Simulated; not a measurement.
# GaBPH+ (doublet): correlated methods under varied settings

What do other methods and options give for GaBPH+ (doublet) at this geometry, and how long do they take?

Method: the settings change from run to run; program: unnamed code, Gaussian basis.

20 further runs of the same task are left out: 1 for a known fault of the program, 7 that didn't finish, 12 set aside as unsound or not needed.

## 1. The geometry

The geometry is a PBE0/def2-TZVP stationary point (not a proven minimum) of the parent state, kept for this charge and spin. No spin-orbit coupling is included. The filled d shell of Ga may be among the frozen orbitals whatever the setting's name suggests; the logs give the count.

4 atoms, charge 1, spin multiplicity 2.

Atoms are counted from 1 here; the program's logs count them from 0.

Bond lengths: B1–P2 1.898 Å, P2–Ga3 2.466 Å, P2–H4 1.435 Å. Angles: B1–P2–Ga3 103.3°, B1–P2–H4 81.7°, Ga3–P2–H4 88.9°.

## 2. CCSD/cc-pVDZ

in.yaml

```yaml
crystal:
  periodic: [false, false, false]
  atoms:
    - {symbol: B, position_ang: [0.011242, -1.169118, 2.260089]}
    - {symbol: P, position_ang: [0.068131, 0.522335, 1.401922]}
    - {symbol: Ga, position_ang: [-0.012390, -0.056062, -0.994316]}
    - {symbol: H, position_ang: [-1.357190, 0.366569, 1.458493]}
basis:
  gaussian: {orbitals: cc-pVDZ}
total_charge: 1
magnetization: {spin_polarized: true, initial_magnetization: 1}
hamiltonian: {xc: {name: PBE0}}
correlation: {method: ccsd, electrons: valence}
```

On the command line:

```bash
$ dft run in.yaml --threads 1 --pin off --events-out ev --progress --plain --max-ram 2393MiB
```

Log, cut to the lines that bear on the results:

```text
Functional definition: PBE0
  name "PBE0"
  cite "Adamo & Barone, J. Chem. Phys. 110, 6158 (1999) doi:10.1063/1.478522"
  cite "Perdew, Burke & Ernzerhof, Phys. Rev. Lett. 77, 3865 (1996) doi:10.1103/PhysRevLett.77.3865"
  parent pbe
[...]
693 factors; integrals over basis functions are off by at most 1.2e-3 eV
[...]
mean field -62336.40281502 eV, -2290.8205503206 hartree, gradient 5.7e-6 eV, S^2 0.774233; 5 other end points of the search recorded, 0 dependent functions left out
15 core orbitals not correlated: weight in the atoms' cores, before any rotation towards them, 1.000 or more for the frozen orbitals, at most 0.000 for the correlated occupied ones
reference -62282.95015636 eV, -2288.8562013462 hartree; 11, 10 occupied and 38, 39 virtual orbitals, 693 factors
second order -6.51186157 eV of doubles, -0.37572271 eV of singles
cycle   1  -7.03169920 eV  change   -1.6e-1 eV  update   1.2e-1
[...]
cycle  14  -7.47879836 eV  change   -9.1e-6 eV  update   1.5e-5
Total energy: -62290.42895471 eV, -2289.1310421165 hartree
```

It took 11 s on 1 thread of Arm Neoverse V1, shared host.

From the report: ⟨S²⟩ of the determinant 0.774 (pure doublet: 0.75); correlation -7.4788 eV; T1 0.013; largest double amplitude 0.05. The orbitals are Kohn-Sham ones, so correlation energy and T1 don't compare with those on Hartree-Fock orbitals.

## 3. MRCISD+Q(relaxed)(5,4)/STO-3G

in.yaml

```yaml
crystal:
  periodic: [false, false, false]
  atoms:
    - {symbol: B, position_ang: [0.011242, -1.169118, 2.260089]}
    - {symbol: P, position_ang: [0.068131, 0.522335, 1.401922]}
    - {symbol: Ga, position_ang: [-0.012390, -0.056062, -0.994316]}
    - {symbol: H, position_ang: [-1.357190, 0.366569, 1.458493]}
basis:
  gaussian: {orbitals: STO-3G}
total_charge: 1
magnetization: {spin_polarized: false, initial_magnetization: 1}
hamiltonian: {pseudopotentials: {relativity: scalar}}
correlation: {method: fic_mrcisd_q_relaxed, electrons: valence, active_space: {window: {electrons: 5, orbitals: 4}, states: [{multiplicity: 2, weights: [0.5, 1]}, {multiplicity: 4, weights: [1]}]}}
scf: {lower_state_search: light}
```

Launched as before.

Log:

```text
Functional definition: HF
  name "HF"
  cite "Fock, Z. Phys. 61, 126 (1930) doi:10.1007/BF01340294"
  parent pbe
  exchange = exact_x
  correlation = 0
489 factors; integrals over basis functions are off by at most 3.6e-8 eV
mean field evaluation 1: about -61977.3645 eV, gradient 1.7e1 eV
mean field evaluation 2: about -61977.3919 eV, gradient 1.7e1 eV
mean field evaluation 4: about -61979.5671 eV, gradient 7.3e0 eV
mean field evaluation 8: about -61978.8732 eV, gradient 4.0e0 eV
mean field evaluation 16: about -61982.6040 eV, gradient 1.5e-2 eV
mean field evaluation 32: about -61982.5487 eV, gradient 3.3e-1 eV
mean field evaluation 64: about -61980.0696 eV, gradient 3.3e-1 eV
mean field evaluation 96: about -61979.5364 eV, gradient 7.3e0 eV
mean field -61982.60401328 eV, -2277.8186841702 hartree, gradient 2.3e-6 eV, S^2 0.750000; 13 other end points of the search recorded, 0 dependent functions left out
reference -61982.60401328 eV, -2277.8186841702 hartree; 26, 25 occupied and 7, 8 virtual orbitals, 489 factors
state -61983.88599865 eV, -2277.8657962635 hartree
state -61983.86169987 eV, -2277.8649032997 hartree
contracted CI cycle   1: correlation 0.00000000 eV, 0.0000000000 hartree, residual 9.71e0 eV
contracted CI cycle   2: correlation -2.85392500 eV, -0.1048798092 hartree, residual 2.75e0 eV
contracted CI cycle   3: correlation -3.15273329 eV, -0.1158608115 hartree, residual 1.35e0 eV
contracted CI cycle   4: correlation -3.21801413 eV, -0.1182598379 hartree, residual 7.15e-1 eV
contracted CI cycle   5: correlation -3.23972665 eV, -0.1190577583 hartree, residual 3.71e-1 eV
contracted CI cycle   6: correlation -3.24521918 eV, -0.1192596050 hartree, residual 2.04e-1 eV
contracted CI cycle   7: correlation -3.24691375 eV, -0.1193218796 hartree, residual 1.22e-1 eV
contracted CI cycle   8: correlation -3.24778295 eV, -0.1193538218 hartree, residual 7.75e-2 eV
contracted CI cycle   9: correlation -3.24808396 eV, -0.1193648838 hartree, residual 4.87e-2 eV
contracted CI cycle  10: correlation -3.24820597 eV, -0.1193693676 hartree, residual 3.21e-2 eV
contracted CI cycle  11: correlation -3.24826458 eV, -0.1193715217 hartree, residual 2.39e-2 eV
contracted CI cycle  12: correlation -3.24829099 eV, -0.1193724921 hartree, residual 1.63e-2 eV
contracted CI cycle  13: correlation -3.24830261 eV, -0.1193729190 hartree, residual 1.00e-2 eV
contracted CI cycle  14: correlation -3.24830716 eV, -0.1193730864 hartree, residual 6.16e-3 eV
contracted CI cycle  15: correlation -3.24830868 eV, -0.1193731422 hartree, residual 3.81e-3 eV
contracted CI cycle  16: correlation -3.24830932 eV, -0.1193731657 hartree, residual 2.25e-3 eV
contracted CI cycle  17: correlation -3.24830952 eV, -0.1193731733 hartree, residual 1.35e-3 eV
contracted CI cycle  18: correlation -3.24830959 eV, -0.1193731757 hartree, residual 9.04e-4 eV
contracted CI cycle  19: correlation -3.24830963 eV, -0.1193731770 hartree, residual 6.87e-4 eV
state -61983.88599865 eV, -2277.8657962635 hartree; corrected -61987.65995035 eV, -2278.0044864303 hartree
contracted CI cycle   1: correlation 0.00000000 eV, 0.0000000000 hartree, residual 9.71e0 eV
contracted CI cycle   2: correlation -2.85347726 eV, -0.1048633550 hartree, residual 2.77e0 eV
contracted CI cycle   3: correlation -3.15481945 eV, -0.1159374764 hartree, residual 1.37e0 eV
contracted CI cycle   4: correlation -3.22220930 eV, -0.1184140077 hartree, residual 7.28e-1 eV
contracted CI cycle   5: correlation -3.24496012 eV, -0.1192500848 hartree, residual 3.82e-1 eV
contracted CI cycle   6: correlation -3.25082897 eV, -0.1194657611 hartree, residual 2.12e-1 eV
contracted CI cycle   7: correlation -3.25267653 eV, -0.1195336578 hartree, residual 1.32e-1 eV
contracted CI cycle   8: correlation -3.25369621 eV, -0.1195711304 hartree, residual 8.53e-2 eV
contracted CI cycle   9: correlation -3.25406499 eV, -0.1195846829 hartree, residual 5.50e-2 eV
contracted CI cycle  10: correlation -3.25422332 eV, -0.1195905012 hartree, residual 3.69e-2 eV
contracted CI cycle  11: correlation -3.25430211 eV, -0.1195933967 hartree, residual 2.70e-2 eV
contracted CI cycle  12: correlation -3.25433655 eV, -0.1195946625 hartree, residual 1.74e-2 eV
contracted CI cycle  13: correlation -3.25434855 eV, -0.1195951032 hartree, residual 1.01e-2 eV
contracted CI cycle  14: correlation -3.25435314 eV, -0.1195952722 hartree, residual 6.29e-3 eV
contracted CI cycle  15: correlation -3.25435470 eV, -0.1195953293 hartree, residual 4.02e-3 eV
contracted CI cycle  16: correlation -3.25435540 eV, -0.1195953551 hartree, residual 2.42e-3 eV
contracted CI cycle  17: correlation -3.25435563 eV, -0.1195953636 hartree, residual 1.46e-3 eV
contracted CI cycle  18: correlation -3.25435571 eV, -0.1195953666 hartree, residual 9.94e-4 eV
contracted CI cycle  19: correlation -3.25435576 eV, -0.1195953681 hartree, residual 6.59e-4 eV
state -61983.86169987 eV, -2277.8649032997 hartree; corrected -61987.64490649 eV, -2278.0039335787 hartree
state -61983.75026625 eV, -2277.8608081899 hartree
contracted CI cycle   1: correlation 0.00000000 eV, 0.0000000000 hartree, residual 9.62e0 eV
contracted CI cycle   2: correlation -2.78892247 eV, -0.1024910105 hartree, residual 2.58e0 eV
contracted CI cycle   3: correlation -3.05469002 eV, -0.1122577878 hartree, residual 1.09e0 eV
contracted CI cycle   4: correlation -3.10258130 eV, -0.1140177597 hartree, residual 4.25e-1 eV
contracted CI cycle   5: correlation -3.11088310 eV, -0.1143228454 hartree, residual 1.77e-1 eV
contracted CI cycle   6: correlation -3.11225339 eV, -0.1143732026 hartree, residual 1.05e-1 eV
contracted CI cycle   7: correlation -3.11285953 eV, -0.1143954778 hartree, residual 7.83e-2 eV
contracted CI cycle   8: correlation -3.11320798 eV, -0.1144082832 hartree, residual 6.68e-2 eV
contracted CI cycle   9: correlation -3.11335874 eV, -0.1144138235 hartree, residual 4.42e-2 eV
contracted CI cycle  10: correlation -3.11342554 eV, -0.1144162782 hartree, residual 2.55e-2 eV
contracted CI cycle  11: correlation -3.11345199 eV, -0.1144172504 hartree, residual 1.38e-2 eV
contracted CI cycle  12: correlation -3.11346015 eV, -0.1144175501 hartree, residual 8.15e-3 eV
contracted CI cycle  13: correlation -3.11346263 eV, -0.1144176414 hartree, residual 5.35e-3 eV
contracted CI cycle  14: correlation -3.11346354 eV, -0.1144176749 hartree, residual 3.24e-3 eV
contracted CI cycle  15: correlation -3.11346389 eV, -0.1144176875 hartree, residual 1.82e-3 eV
contracted CI cycle  16: correlation -3.11346401 eV, -0.1144176921 hartree, residual 1.06e-3 eV
state -61983.75026625 eV, -2277.8608081899 hartree; corrected -61987.32711539 eV, -2277.9922549713 hartree
state -61983.87055130 eV, -2277.8652285836 hartree
state -61983.54767703 eV, -2277.8533631733 hartree
contracted CI cycle   1: correlation 0.00000000 eV, 0.0000000000 hartree, residual 9.70e0 eV
contracted CI cycle   2: correlation -2.79777124 eV, -0.1028161966 hartree, residual 2.93e0 eV
contracted CI cycle   3: correlation -3.13164521 eV, -0.1150858386 hartree, residual 1.49e0 eV
contracted CI cycle   4: correlation -3.21001479 eV, -0.1179658676 hartree, residual 7.61e-1 eV
contracted CI cycle   5: correlation -3.23386723 eV, -0.1188424286 hartree, residual 3.87e-1 eV
contracted CI cycle   6: correlation -3.23980741 eV, -0.1190607263 hartree, residual 2.23e-1 eV
contracted CI cycle   7: correlation -3.24184765 eV, -0.1191357039 hartree, residual 1.42e-1 eV
contracted CI cycle   8: correlation -3.24300069 eV, -0.1191780773 hartree, residual 8.73e-2 eV
contracted CI cycle   9: correlation -3.24333783 eV, -0.1191904669 hartree, residual 5.36e-2 eV
contracted CI cycle  10: correlation -3.24347520 eV, -0.1191955150 hartree, residual 3.69e-2 eV
contracted CI cycle  11: correlation -3.24354557 eV, -0.1191981013 hartree, residual 2.65e-2 eV
contracted CI cycle  12: correlation -3.24358470 eV, -0.1191995391 hartree, residual 1.78e-2 eV
contracted CI cycle  13: correlation -3.24359878 eV, -0.1192000565 hartree, residual 1.08e-2 eV
contracted CI cycle  14: correlation -3.24360389 eV, -0.1192002443 hartree, residual 7.10e-3 eV
contracted CI cycle  15: correlation -3.24360608 eV, -0.1192003249 hartree, residual 4.12e-3 eV
contracted CI cycle  16: correlation -3.24360681 eV, -0.1192003518 hartree, residual 2.45e-3 eV
contracted CI cycle  17: correlation -3.24360704 eV, -0.1192003601 hartree, residual 1.40e-3 eV
contracted CI cycle  18: correlation -3.24360712 eV, -0.1192003631 hartree, residual 8.41e-4 eV
contracted CI cycle  19: correlation -3.24360716 eV, -0.1192003645 hartree, residual 5.75e-4 eV
state -61983.87055130 eV, -2277.8652285836 hartree; corrected -61987.64150636 eV, -2278.0038086261 hartree
contracted CI cycle   1: correlation -0.00000000 eV, -0.0000000000 hartree, residual 9.62e0 eV
contracted CI cycle   2: correlation -2.73733991 eV, -0.1005953862 hartree, residual 2.78e0 eV
contracted CI cycle   3: correlation -3.04093666 eV, -0.1117523611 hartree, residual 1.26e0 eV
contracted CI cycle   4: correlation -3.09997351 eV, -0.1139219251 hartree, residual 5.50e-1 eV
contracted CI cycle   5: correlation -3.11100882 eV, -0.1143274654 hartree, residual 2.88e-1 eV
contracted CI cycle   6: correlation -3.11411173 eV, -0.1144414952 hartree, residual 1.43e-1 eV
contracted CI cycle   7: correlation -3.11492061 eV, -0.1144712211 hartree, residual 8.51e-2 eV
contracted CI cycle   8: correlation -3.11528552 eV, -0.1144846314 hartree, residual 5.58e-2 eV
contracted CI cycle   9: correlation -3.11541981 eV, -0.1144895661 hartree, residual 3.53e-2 eV
contracted CI cycle  10: correlation -3.11548439 eV, -0.1144919394 hartree, residual 2.28e-2 eV
contracted CI cycle  11: correlation -3.11551128 eV, -0.1144929276 hartree, residual 1.50e-2 eV
contracted CI cycle  12: correlation -3.11552376 eV, -0.1144933863 hartree, residual 1.04e-2 eV
contracted CI cycle  13: correlation -3.11552931 eV, -0.1144935905 hartree, residual 7.42e-3 eV
contracted CI cycle  14: correlation -3.11553200 eV, -0.1144936891 hartree, residual 5.14e-3 eV
contracted CI cycle  15: correlation -3.11553312 eV, -0.1144937303 hartree, residual 3.74e-3 eV
contracted CI cycle  16: correlation -3.11553387 eV, -0.1144937578 hartree, residual 2.47e-3 eV
contracted CI cycle  17: correlation -3.11553416 eV, -0.1144937687 hartree, residual 1.41e-3 eV
state -61983.54767703 eV, -2277.8533631733 hartree; corrected -61987.12248675 eV, -2277.9847350075 hartree
state -61983.75947679 eV, -2277.8611466707 hartree
contracted CI cycle   1: correlation 0.00000000 eV, 0.0000000000 hartree, residual 9.61e0 eV
contracted CI cycle   2: correlation -2.73226864 eV, -0.1004090207 hartree, residual 2.76e0 eV
contracted CI cycle   3: correlation -3.03164899 eV, -0.1114110454 hartree, residual 1.24e0 eV
contracted CI cycle   4: correlation -3.08993349 eV, -0.1135529612 hartree, residual 5.12e-1 eV
contracted CI cycle   5: correlation -3.09965362 eV, -0.1139101696 hartree, residual 2.52e-1 eV
contracted CI cycle   6: correlation -3.10242489 eV, -0.1140120117 hartree, residual 1.23e-1 eV
contracted CI cycle   7: correlation -3.10334909 eV, -0.1140459756 hartree, residual 8.84e-2 eV
contracted CI cycle   8: correlation -3.10382151 eV, -0.1140633365 hartree, residual 6.36e-2 eV
contracted CI cycle   9: correlation -3.10406223 eV, -0.1140721828 hartree, residual 3.99e-2 eV
contracted CI cycle  10: correlation -3.10413970 eV, -0.1140750298 hartree, residual 2.60e-2 eV
contracted CI cycle  11: correlation -3.10416245 eV, -0.1140758660 hartree, residual 1.73e-2 eV
contracted CI cycle  12: correlation -3.10417104 eV, -0.1140761816 hartree, residual 8.69e-3 eV
contracted CI cycle  13: correlation -3.10417403 eV, -0.1140762915 hartree, residual 4.49e-3 eV
contracted CI cycle  14: correlation -3.10417491 eV, -0.1140763238 hartree, residual 2.92e-3 eV
contracted CI cycle  15: correlation -3.10417519 eV, -0.1140763343 hartree, residual 1.77e-3 eV
contracted CI cycle  16: correlation -3.10417530 eV, -0.1140763380 hartree, residual 9.89e-4 eV
state -61983.75947679 eV, -2277.8611466707 hartree; corrected -61987.32051612 eV, -2277.9920124524 hartree
state -61983.88599865 eV, -2277.8657962635 hartree; corrected -61987.65995035 eV, -2278.0044864303 hartree
state -61983.86169987 eV, -2277.8649032997 hartree; corrected -61987.64490649 eV, -2278.0039335787 hartree
state -61983.75026625 eV, -2277.8608081899 hartree; corrected -61987.32711539 eV, -2277.9922549713 hartree
1 active orbitals were swapped for others, from the solution at -61983.69689272 eV, -2277.8588467488 hartree to that at -61983.82128605 eV, -2277.8634181192 hartree; typed "places" are swapped only where nearly empty or full, and so, without "given_window_search", are "orbital_numbers", "shells" and a window whose orbitals a file names under [Active]
Total energy: -61987.52079882 eV, -2277.9993727061 hartree
Relativity: scalar
```

It took 6.5 s on 1 thread of Arm Neoverse V1, shared host.

From the report: 24 determinants; active occupations (of the averaged states) 1.60, 1.40, 1.17, 0.83.

## 4. BCCD(T) on ROHF/cc-pVDZ

in.yaml

```yaml
crystal:
  periodic: [false, false, false]
  atoms:
    - {symbol: B, position_ang: [0.011242, -1.169118, 2.260089]}
    - {symbol: P, position_ang: [0.068131, 0.522335, 1.401922]}
    - {symbol: Ga, position_ang: [-0.012390, -0.056062, -0.994316]}
    - {symbol: H, position_ang: [-1.357190, 0.366569, 1.458493]}
basis:
  gaussian: {orbitals: cc-pVDZ, point_charges: [{charge: -0.50, position_ang: [2.623, -0.812, -0.361]}]}
total_charge: 1
magnetization: {spin_polarized: false, initial_magnetization: 1}
correlation: {method: bccd_t, electrons: outside_noble_gas}
```

Same command.

Log, cut to the lines that bear on the results:

```text
Functional definition: HF
  name "HF"
  cite "Fock, Z. Phys. 61, 126 (1930) doi:10.1007/BF01340294"
  parent pbe
[...]
693 factors; integrals over basis functions are off by at most 1.2e-3 eV
[...]
mean field -62285.88462943 eV, -2288.9640412424 hartree, gradient 2.5e-6 eV, S^2 0.750000; 7 other end points of the search recorded, 0 dependent functions left out
[...]
determinant -62285.88462943 eV, -2288.9640412424 hartree, with singles and doubles -62292.52741793 eV, -2289.2081592175 hartree
determinant -62285.00715337 eV, -2288.9317945921 hartree, with singles and doubles -62291.87351496 eV, -2289.1841287265 hartree
determinant -62285.00102089 eV, -2288.9315692277 hartree, with singles and doubles -62292.03301145 eV, -2289.1899901144 hartree
determinant -62282.60313203 eV, -2288.8434484375 hartree, with singles and doubles -62289.59016990 eV, -2289.1002173432 hartree
determinant -62285.88462943 eV, -2288.9640412424 hartree, with singles and doubles -62292.53017579 eV, -2289.2082605669 hartree
determinant -62285.00102089 eV, -2288.9315692277 hartree, with singles and doubles -62291.75085286 eV, -2289.1796209774 hartree
20 core orbitals not correlated: weight in the atoms' cores, before any rotation towards them, 0.999 or more for the frozen orbitals, at most 0.001 for the correlated occupied ones
reference -62285.88462943 eV, -2288.9640412424 hartree; 6, 5 occupied and 38, 39 virtual orbitals, 693 factors
second order -5.52156903 eV of doubles, -0.04080100 eV of singles
cycle   1  -6.61717033 eV  change    2.8e-2 eV  update   3.0e-2
[...]
cycle  15  -6.61854238 eV  change    5.9e-7 eV  update   1.3e-5
perturbative correction -0.37407059 eV, -0.0137468404 hartree
Total energy: -62292.87724239 eV, -2289.2210150291 hartree
```

It took 20 s on 1 thread of Arm Neoverse V1, shared host.

From the report: correlation -6.9926 eV; largest double amplitude 0.06.

## 5. CCSD on ROHF/cc-pVDZ

Changes to in.yaml since step 4:

```diff
@@ -8,5 +8,6 @@
 basis:
-  gaussian: {orbitals: cc-pVDZ, point_charges: [{charge: -0.50, position_ang: [2.623, -0.812, -0.361]}]}
+  gaussian: {orbitals: cc-pVDZ}
 total_charge: 1
 magnetization: {spin_polarized: false, initial_magnetization: 1}
-correlation: {method: bccd_t, electrons: outside_noble_gas}
+correlation: {method: ccsd, electrons: outside_noble_gas, diis_vectors: 1}
+accuracy: high
```

Same command.

Log, cut to the lines that bear on the results:

```text
Functional definition: HF
  name "HF"
  cite "Fock, Z. Phys. 61, 126 (1930) doi:10.1007/BF01340294"
  parent pbe
[...]
1396 factors; integrals over basis functions are off by at most 4.4e-9 eV
[...]
mean field -62283.39796730 eV, -2288.8726580950 hartree, gradient 2.8e-8 eV, S^2 0.750000; 2 other end points of the search recorded, 0 dependent functions left out
[...]
20 core orbitals not correlated: weight in the atoms' cores, before any rotation towards them, 0.999 or more for the frozen orbitals, at most 0.001 for the correlated occupied ones
reference -62283.39796730 eV, -2288.8726580950 hartree; 6, 5 occupied and 38, 39 virtual orbitals, 1396 factors
second order -5.52209467 eV of doubles, -0.03944817 eV of singles
cycle   1  -6.16610523 eV  change   -6.0e-1 eV  update   1.1e-1
[...]
cycle  84  -6.64342902 eV  change  -3.7e-10 eV  update   1.4e-9
Total energy: -62290.04139632 eV, -2289.1167996084 hartree
```

Wall time 29 s (1 thread of Arm Neoverse V1, shared host); peak memory 0.26 GiB.

From the report: correlation -6.6434 eV; T1 0.041; largest double amplitude 0.07.

## 6. The runs in one table

Where basis and cores are those of an earlier RCCSDT(Q)/cc-pVDZ run (-62290.4634 eV), and the state is the same kind, the miss against it is given.

```
                                                                 level         correlated  functions  energy (eV)  from RCCSDT(Q) (meV)   time
                                       CCSD/cc-pVDZ (on PBE0 orbitals)            valence         64  -62290.4290                         11 s
MRCISD+Q(relaxed)(5,4)/STO-3G (mean of several states, relativity set)            valence         33  -61987.5208                        6.5 s
                       BCCD(T) on ROHF/cc-pVDZ (beside a point charge)  outside noble gas         64  -62292.8772                         20 s
                                                  CCSD on ROHF/cc-pVDZ  outside noble gas         64  -62290.0414                 422.0   29 s
```

## 7. Outcome

| quantity | value |
| --- | --- |
| runs | 4 |
| quickest | MRCISD+Q(relaxed)(5,4)/STO-3G (mean of several states, relativity set), 6.5 s |
| slowest | CCSD on ROHF/cc-pVDZ, 29 s |

Total energies in different bases, with other cores or another treatment of relativity can't be set against each other. CCSD on ROHF/cc-pVDZ took 4 times as long as MRCISD+Q(relaxed)(5,4)/STO-3G (mean of several states, relativity set); the jobs differ in more than the method.
